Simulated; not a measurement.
**CH7AlSi2: a spread of methods and bases**

Aim: run CH7AlSi2 under a spread of inputs, and see what each costs and gives.

Program: an electronic-structure code, Gaussian basis. Level of theory: the settings change from run to run. These are calculated values, not measurements.

### 1 The molecule

An earlier PBE0-D4 in a triple-zeta def2 set relaxation fixed the geometry.

SMILES `[SiH3][Al]1[CH2][SiH2]1`, 11 atoms, charge 0, spin multiplicity 1.

Atoms are counted from 1 here; the program's logs count them from 0.

Bond lengths: Si1–Al2 2.446 Å, Si1–H5 1.491 Å, Si1–H6 1.489 Å, Si1–H7 1.488 Å, Al2–C3 1.962 Å, Al2–Si4 2.337 Å, C3–Si4 1.916 Å, C3–H8 1.097 Å, C3–H9 1.089 Å, Si4–H10 1.488 Å, Si4–H11 1.489 Å. Angles: Al2–Si1–H5 108.5°, Al2–Si1–H6 111.6°, Al2–Si1–H7 112.0°, H5–Si1–H6 108.1°, H5–Si1–H7 108.1°, H6–Si1–H7 108.5°, Si1–Al2–C3 141.3°, Si1–Al2–Si4 166.4°, C3–Al2–Si4 52.0°, Al2–C3–Si4 74.1°, Al2–C3–H8 111.0°, Al2–C3–H9 127.2°, Si4–C3–H8 112.0°, Si4–C3–H9 119.4°, H8–C3–H9 109.1°, Al2–Si4–C3 53.9°, Al2–Si4–H10 129.6°, Al2–Si4–H11 119.0° and more.

### 2 rPW86-PBE/cc-pVDZ

This run has D3(BJ) dispersion.

Input file in.yaml:

```yaml
crystal:
  periodic: [false, false, false]
  atoms:
    - {symbol: Si, position_ang: [-1.299002, 2.198516, -0.626181]}
    - {symbol: Al, position_ang: [0.047888, 0.200610, -0.207304]}
    - {symbol: C, position_ang: [0.269510, -1.252051, 1.092966]}
    - {symbol: Si, position_ang: [1.500953, -1.625237, -0.326264]}
    - {symbol: H, position_ang: [-2.531418, 1.792438, -1.360526]}
    - {symbol: H, position_ang: [-1.713002, 2.857230, 0.643696]}
    - {symbol: H, position_ang: [-0.572931, 3.195030, -1.458955]}
    - {symbol: H, position_ang: [0.779434, -0.896046, 1.996216]}
    - {symbol: H, position_ang: [-0.467546, -2.004255, 1.372085]}
    - {symbol: H, position_ang: [2.941734, -1.715222, 0.036488]}
    - {symbol: H, position_ang: [1.109880, -2.807914, -1.141721]}
basis:
  gaussian: {orbitals: cc-pVDZ}
hamiltonian: {xc: {name: rPW86-PBE}, dispersion: d3bj}
```

On the command line:

```sh
$ dft run in.yaml --threads 2 --pin off --events-out ev --progress --plain --max-ram 4352MiB
```

What it wrote:

```text
Functional definition: rPW86-PBE
  name "rPW86-PBE"
  cite "Murray, Lee & Langreth, J. Chem. Theory Comput. 5, 2754 (2009) doi:10.1021/ct900365q"
  cite "Perdew, Burke & Ernzerhof, Phys. Rev. Lett. 77, 3865 (1996) doi:10.1103/PhysRevLett.77.3865"
  parent pbe
  exchange = rpw86_x
  correlation = pbe_c
1315 factors; their error is unknown
mean field evaluation 1: about -23515.9725 eV, gradient 6.5e1 eV
mean field evaluation 2: about -23452.6295 eV, gradient 1.2e2 eV
mean field evaluation 4: about -23526.4237 eV, gradient 1.7e1 eV
mean field evaluation 8: about -23527.7724 eV, gradient 7.7e-2 eV
mean field evaluation 16: about -23527.7351 eV, gradient 4.5e-5 eV
mean field -23527.73510448 eV, -864.6283174181 hartree, gradient 4.5e-5 eV, S^2 0.000000; 0 other end points of the search recorded, 0 dependent functions left out
reference -23527.73523285 eV, -864.6283221355 hartree; 27, 27 occupied and 76, 76 virtual orbitals, 1315 factors
Total energy: -23527.97032387 eV, -864.6369615710 hartree
```

Run time: 4 s. Hardware: 2 threads of Arm Neoverse V1, shared host.

### 3 B97/cc-pVTZ

Set apart from the defaults: unrestricted orbitals.

Edit in.yaml of step 2 so:

```diff
@@ -15,3 +15,5 @@
 basis:
-  gaussian: {orbitals: cc-pVDZ}
-hamiltonian: {xc: {name: rPW86-PBE}, dispersion: d3bj}
+  gaussian: {orbitals: cc-pVTZ}
+magnetization: {spin_polarized: true, initial_magnetization: 0}
+hamiltonian: {xc: {name: B97}}
+output: {forces: true}
```

The command is unchanged.

What it wrote:

```text
Functional definition: B97
  name "B97"
  cite "Becke, J. Chem. Phys. 107, 8554 (1997) doi:10.1063/1.475007"
  parameter cx = 0.1943
  parameter cx0 = 0.8094
  parameter cx1 = 0.5073
  parameter cx2 = 0.7481
  parameter css0 = 0.1737
  parameter css1 = 2.3487
  parameter css2 = -2.4868
  parameter cos0 = 0.9454
  parameter cos1 = 0.7471
  parameter cos2 = -4.5961
  exchange = spin_sum(e_x_unif_s*poly(b97_u_x, cx0, cx1, cx2)) + cx*exact_x
  correlation = spin_sum(e_c_pw_same_spin*poly(b97_u_same, css0, css1, css2))
      + integral(e_c_pw_opposite_spin*poly(b97_u_opposite, cos0, cos1, cos2))
1437 factors; their error is unknown
mean field evaluation 1: about -23490.6832 eV, gradient 4.2e1 eV
mean field evaluation 2: about -23470.2991 eV, gradient 6.4e1 eV
mean field evaluation 4: about -23499.5254 eV, gradient 3.9e0 eV
mean field evaluation 8: about -23499.6294 eV, gradient 4.8e-2 eV
mean field evaluation 16: about -23499.6779 eV, gradient 7.1e-5 eV
mean field -23499.67790927 eV, -863.5972345118 hartree, gradient 7.1e-5 eV, S^2 0.000000; 0 other end points of the search recorded, 0 dependent functions left out
the calculation of the forces begins
reference -23499.67794261 eV, -863.5972357371 hartree; 27, 27 occupied and 203, 203 virtual orbitals, 1437 factors
Total energy: -23499.67794261 eV, -863.5972357371 hartree
Atom 0 at    -1.299002     2.198516    -0.626181 Å, force    -0.030694     0.060482    -0.016559 eV/Å
Atom 1 at     0.047888     0.200610    -0.207304 Å, force    -0.092066     0.163582    -0.058095 eV/Å
Atom 2 at     0.269510    -1.252051     1.092966 Å, force    -0.076493    -0.056347     0.193548 eV/Å
Atom 3 at     1.500953    -1.625237    -0.326264 Å, force     0.220756    -0.146828    -0.154046 eV/Å
Atom 4 at    -2.531418     1.792438    -1.360526 Å, force    -0.031865     0.001115    -0.016486 eV/Å
Atom 5 at    -1.713002     2.857230     0.643696 Å, force    -0.015567     0.025062     0.022810 eV/Å
Atom 6 at    -0.572931     3.195030    -1.458955 Å, force     0.004270     0.031168    -0.018594 eV/Å
Atom 7 at     0.779434    -0.896046     1.996216 Å, force    -0.004612    -0.008976     0.035095 eV/Å
Atom 8 at    -0.467546    -2.004255     1.372085 Å, force    -0.013314    -0.010127     0.018399 eV/Å
Atom 9 at     2.941734    -1.715222     0.036488 Å, force     0.038781    -0.020235     0.009722 eV/Å
Atom 10 at     1.109880    -2.807914    -1.141721 Å, force     0.000804    -0.038898    -0.015796 eV/Å
Dipole moment:    -0.138917     0.158393     0.082257 e Å
```

Wall time 26 s (2 threads of Arm Neoverse V1, shared host); peak memory 0.9 GiB.

Largest force 0.307 eV/Å, dipole 1.09 D, ⟨S²⟩ 0.000.

### 4 SVWN5/6-31G

Set apart from the defaults: charge +1, multiplicity 2.

Edit in.yaml of step 3 so:

```diff
@@ -15,5 +15,5 @@
 basis:
-  gaussian: {orbitals: cc-pVTZ}
-magnetization: {spin_polarized: true, initial_magnetization: 0}
-hamiltonian: {xc: {name: B97}}
-output: {forces: true}
+  gaussian: {orbitals: 6-31G}
+total_charge: 1
+magnetization: {spin_polarized: true, initial_magnetization: 1}
+hamiltonian: {xc: {name: SVWN5}}
```

Launched as before.

What it wrote:

```text
Functional definition: SVWN5
  name "SVWN5"
  cite "Dirac, Proc. Camb. Phil. Soc. 26, 376 (1930) doi:10.1017/S0305004100016108"
  cite "Slater, Phys. Rev. 81, 385 (1951) doi:10.1103/PhysRev.81.385"
  cite "Vosko, Wilk & Nusair, Can. J. Phys. 58, 1200 (1980) doi:10.1139/p80-159"
  exchange = slater_x
  correlation = vwn5_c
769 factors; integrals over basis functions are off by at most 2.1e-4 eV
mean field evaluation 1: about -23372.5382 eV, gradient 5.3e1 eV
mean field evaluation 2: about -23299.3619 eV, gradient 8.6e1 eV
mean field evaluation 4: about -23386.4389 eV, gradient 1.1e1 eV
mean field evaluation 8: about -23387.6082 eV, gradient 3.3e-1 eV
mean field evaluation 16: about -23387.6094 eV, gradient 2.4e-5 eV
mean field -23387.60944659 eV, -859.4787944711 hartree, gradient 2.4e-5 eV, S^2 0.750958; 3 other end points of the search recorded, 0 dependent functions left out
reference -23387.60949127 eV, -859.4787961132 hartree; 27, 26 occupied and 35, 36 virtual orbitals, 769 factors
Total energy: -23387.60949127 eV, -859.4787961132 hartree
```

Wall time 1.4 s (2 threads of Arm Neoverse V1, shared host).

⟨S²⟩ 0.751.

### 5 wB97X-V/pcseg-2

Options: charge -1, multiplicity 2, relativity set to none.

Edit in.yaml of step 4 so:

```diff
@@ -15,5 +15,6 @@
 basis:
-  gaussian: {orbitals: 6-31G}
-total_charge: 1
+  gaussian: {orbitals: pcseg-2}
+total_charge: -1
 magnetization: {spin_polarized: true, initial_magnetization: 1}
-hamiltonian: {xc: {name: SVWN5}}
+hamiltonian: {xc: {name: wB97X-V}, pseudopotentials: {relativity: none}}
+output: {forces: true}
```

Launched as before.

What it wrote:

```text
Functional definition: wB97X-V
  name "wB97X-V"
  cite "Mardirossian & Head-Gordon, Phys. Chem. Chem. Phys. 16, 9904 (2014) doi:10.1039/C3CP54374A"
  cite "Becke, J. Chem. Phys. 107, 8554 (1997) doi:10.1063/1.475007"
  cite "Vydrov & Van Voorhis, J. Chem. Phys. 133, 244103 (2010) doi:10.1063/1.3521275"
  parameter omega = 0.3/bohr
  parameter cx = 0.167
  parameter cx1 = 0.603
  parameter cx2 = 1.194
  parameter css0 = 0.556
  parameter css1 = -0.257
  parameter cos0 = 1.219
  parameter cos1 = -1.850
  parameter b = 6.0
  parameter c = 0.01
  exchange = spin_sum(e_x_unif_sr(omega)*poly(b97_u_x, 1 - cx, cx1, cx2)) + cx*exact_x_sr(omega) + exact_x_lr(omega)
  correlation = spin_sum(e_c_pw_same_spin*poly(b97_u_same, css0, css1))
      + integral(e_c_pw_opposite_spin*poly(b97_u_opposite, cos0, cos1)) + vv10(b, c)
1303 factors; their error is unknown
321 factors; integrals over basis functions are off by at most 1.1e-5 eV
mean field evaluation 1: about -23496.6226 eV, gradient 2.3e1 eV
mean field evaluation 2: about -23497.5600 eV, gradient 2.0e1 eV
mean field evaluation 4: about -23499.6207 eV, gradient 5.7e-1 eV
mean field evaluation 8: about -23499.6723 eV, gradient 2.1e-1 eV
mean field evaluation 16: about -23499.6731 eV, gradient 3.4e-3 eV
mean field -23499.67313052 eV, -863.5970588961 hartree, gradient 2.2e-5 eV, S^2 0.756179; 2 other end points of the search recorded, 0 dependent functions left out
the calculation of the forces begins
reference -23499.67312896 eV, -863.5970588387 hartree; 28, 27 occupied and 202, 203 virtual orbitals, 1303 factors
Total energy: -23499.67312896 eV, -863.5970588387 hartree
Atom 0 at    -1.299002     2.198516    -0.626181 Å, force     0.627475    -1.113135     0.106479 eV/Å
Atom 1 at     0.047888     0.200610    -0.207304 Å, force     0.034002     0.634399    -0.407460 eV/Å
Atom 2 at     0.269510    -1.252051     1.092966 Å, force     0.131763    -0.286131     0.635235 eV/Å
Atom 3 at     1.500953    -1.625237    -0.326264 Å, force    -0.476220     0.815810    -0.319720 eV/Å
Atom 4 at    -2.531418     1.792438    -1.360526 Å, force    -0.309324     0.456923    -0.060027 eV/Å
Atom 5 at    -1.713002     2.857230     0.643696 Å, force    -0.199475     0.211093    -0.020897 eV/Å
Atom 6 at    -0.572931     3.195030    -1.458955 Å, force    -0.136028     0.199987    -0.088930 eV/Å
Atom 7 at     0.779434    -0.896046     1.996216 Å, force     0.016163    -0.150673     0.026602 eV/Å
Atom 8 at    -0.467546    -2.004255     1.372085 Å, force    -0.048206    -0.137098    -0.042329 eV/Å
Atom 9 at     2.941734    -1.715222     0.036488 Å, force     0.175823    -0.293069     0.081991 eV/Å
Atom 10 at     1.109880    -2.807914    -1.141721 Å, force     0.184028    -0.338106     0.089056 eV/Å
Dipole moment:    -0.183622     0.069438     0.152383 e Å
```

Wall time 38 s (2 threads of Arm Neoverse V1, shared host); peak memory 1 GiB.

Largest force 1.282 eV/Å, ⟨S²⟩ 0.756.

### 6 PBE0-DH/x2c-TZVPPall

Set apart from the defaults: multiplicity 3, a grid of angular degree 23, a point charge of 2.00 e beside it.

Edit in.yaml of step 5 so:

```diff
@@ -15,6 +15,4 @@
 basis:
-  gaussian: {orbitals: pcseg-2}
-total_charge: -1
-magnetization: {spin_polarized: true, initial_magnetization: 1}
-hamiltonian: {xc: {name: wB97X-V}, pseudopotentials: {relativity: none}}
-output: {forces: true}
+  gaussian: {orbitals: x2c-TZVPPall, final_grid: {core_spheres: 8, valence_spheres: 7, degree: 23}, point_charges: [{charge: 2.00, position_ang: [7.917, 0.317, -0.531]}]}
+magnetization: {spin_polarized: true, initial_magnetization: 2}
+hamiltonian: {xc: {name: PBE0-DH}}
```

Launched as before.

What it wrote:

```text
Functional definition: PBE0-DH
  name "PBE0-DH"
  cite "Brémond & Adamo, J. Chem. Phys. 135, 024106 (2011) doi:10.1063/1.3604569"
  cite "Perdew, Burke & Ernzerhof, Phys. Rev. Lett. 77, 3865 (1996) doi:10.1103/PhysRevLett.77.3865"
  parameter a = 1/2
  parameter c = 1/8
  exchange = (1 - a)*pbe_x + a*exact_x
  correlation = (1 - c)*pbe_c + c*(mp2_os + mp2_ss)
1446 factors; integrals over basis functions are off by at most 1.0e-3 eV
mean field evaluation 1: about -23525.3497 eV, gradient 3.2e1 eV
mean field evaluation 2: about -23525.5207 eV, gradient 3.2e1 eV
mean field evaluation 4: about -23531.0887 eV, gradient 3.7e0 eV
mean field evaluation 8: about -23531.2506 eV, gradient 2.5e-1 eV
mean field evaluation 16: about -23531.2545 eV, gradient 8.6e-3 eV
mean field evaluation 32: about -23530.4499 eV, gradient 4.1e0 eV
mean field -23531.25447357 eV, -864.7576518464 hartree, gradient 7.8e-6 eV, S^2 2.012685; 4 other end points of the search recorded, 0 dependent functions left out
16 core orbitals not correlated: weight in the atoms' cores, before any rotation towards them, 1.000 or more for the frozen orbitals, at most 0.000 for the correlated occupied ones
reference -23531.25449996 eV, -864.7576528165 hartree; 12, 10 occupied and 227, 229 virtual orbitals, 1446 factors
second order -16.59658087 eV of doubles, -0.00000000 eV of singles
Total energy: -23533.32907257 eV, -864.8338919537 hartree
Relativity: scalar
```

Run time: 19 s. Hardware: 2 threads of Arm Neoverse V1, shared host; peak memory 0.75 GiB.

⟨S²⟩ 2.013.

(Continued in part 2 of 2.)
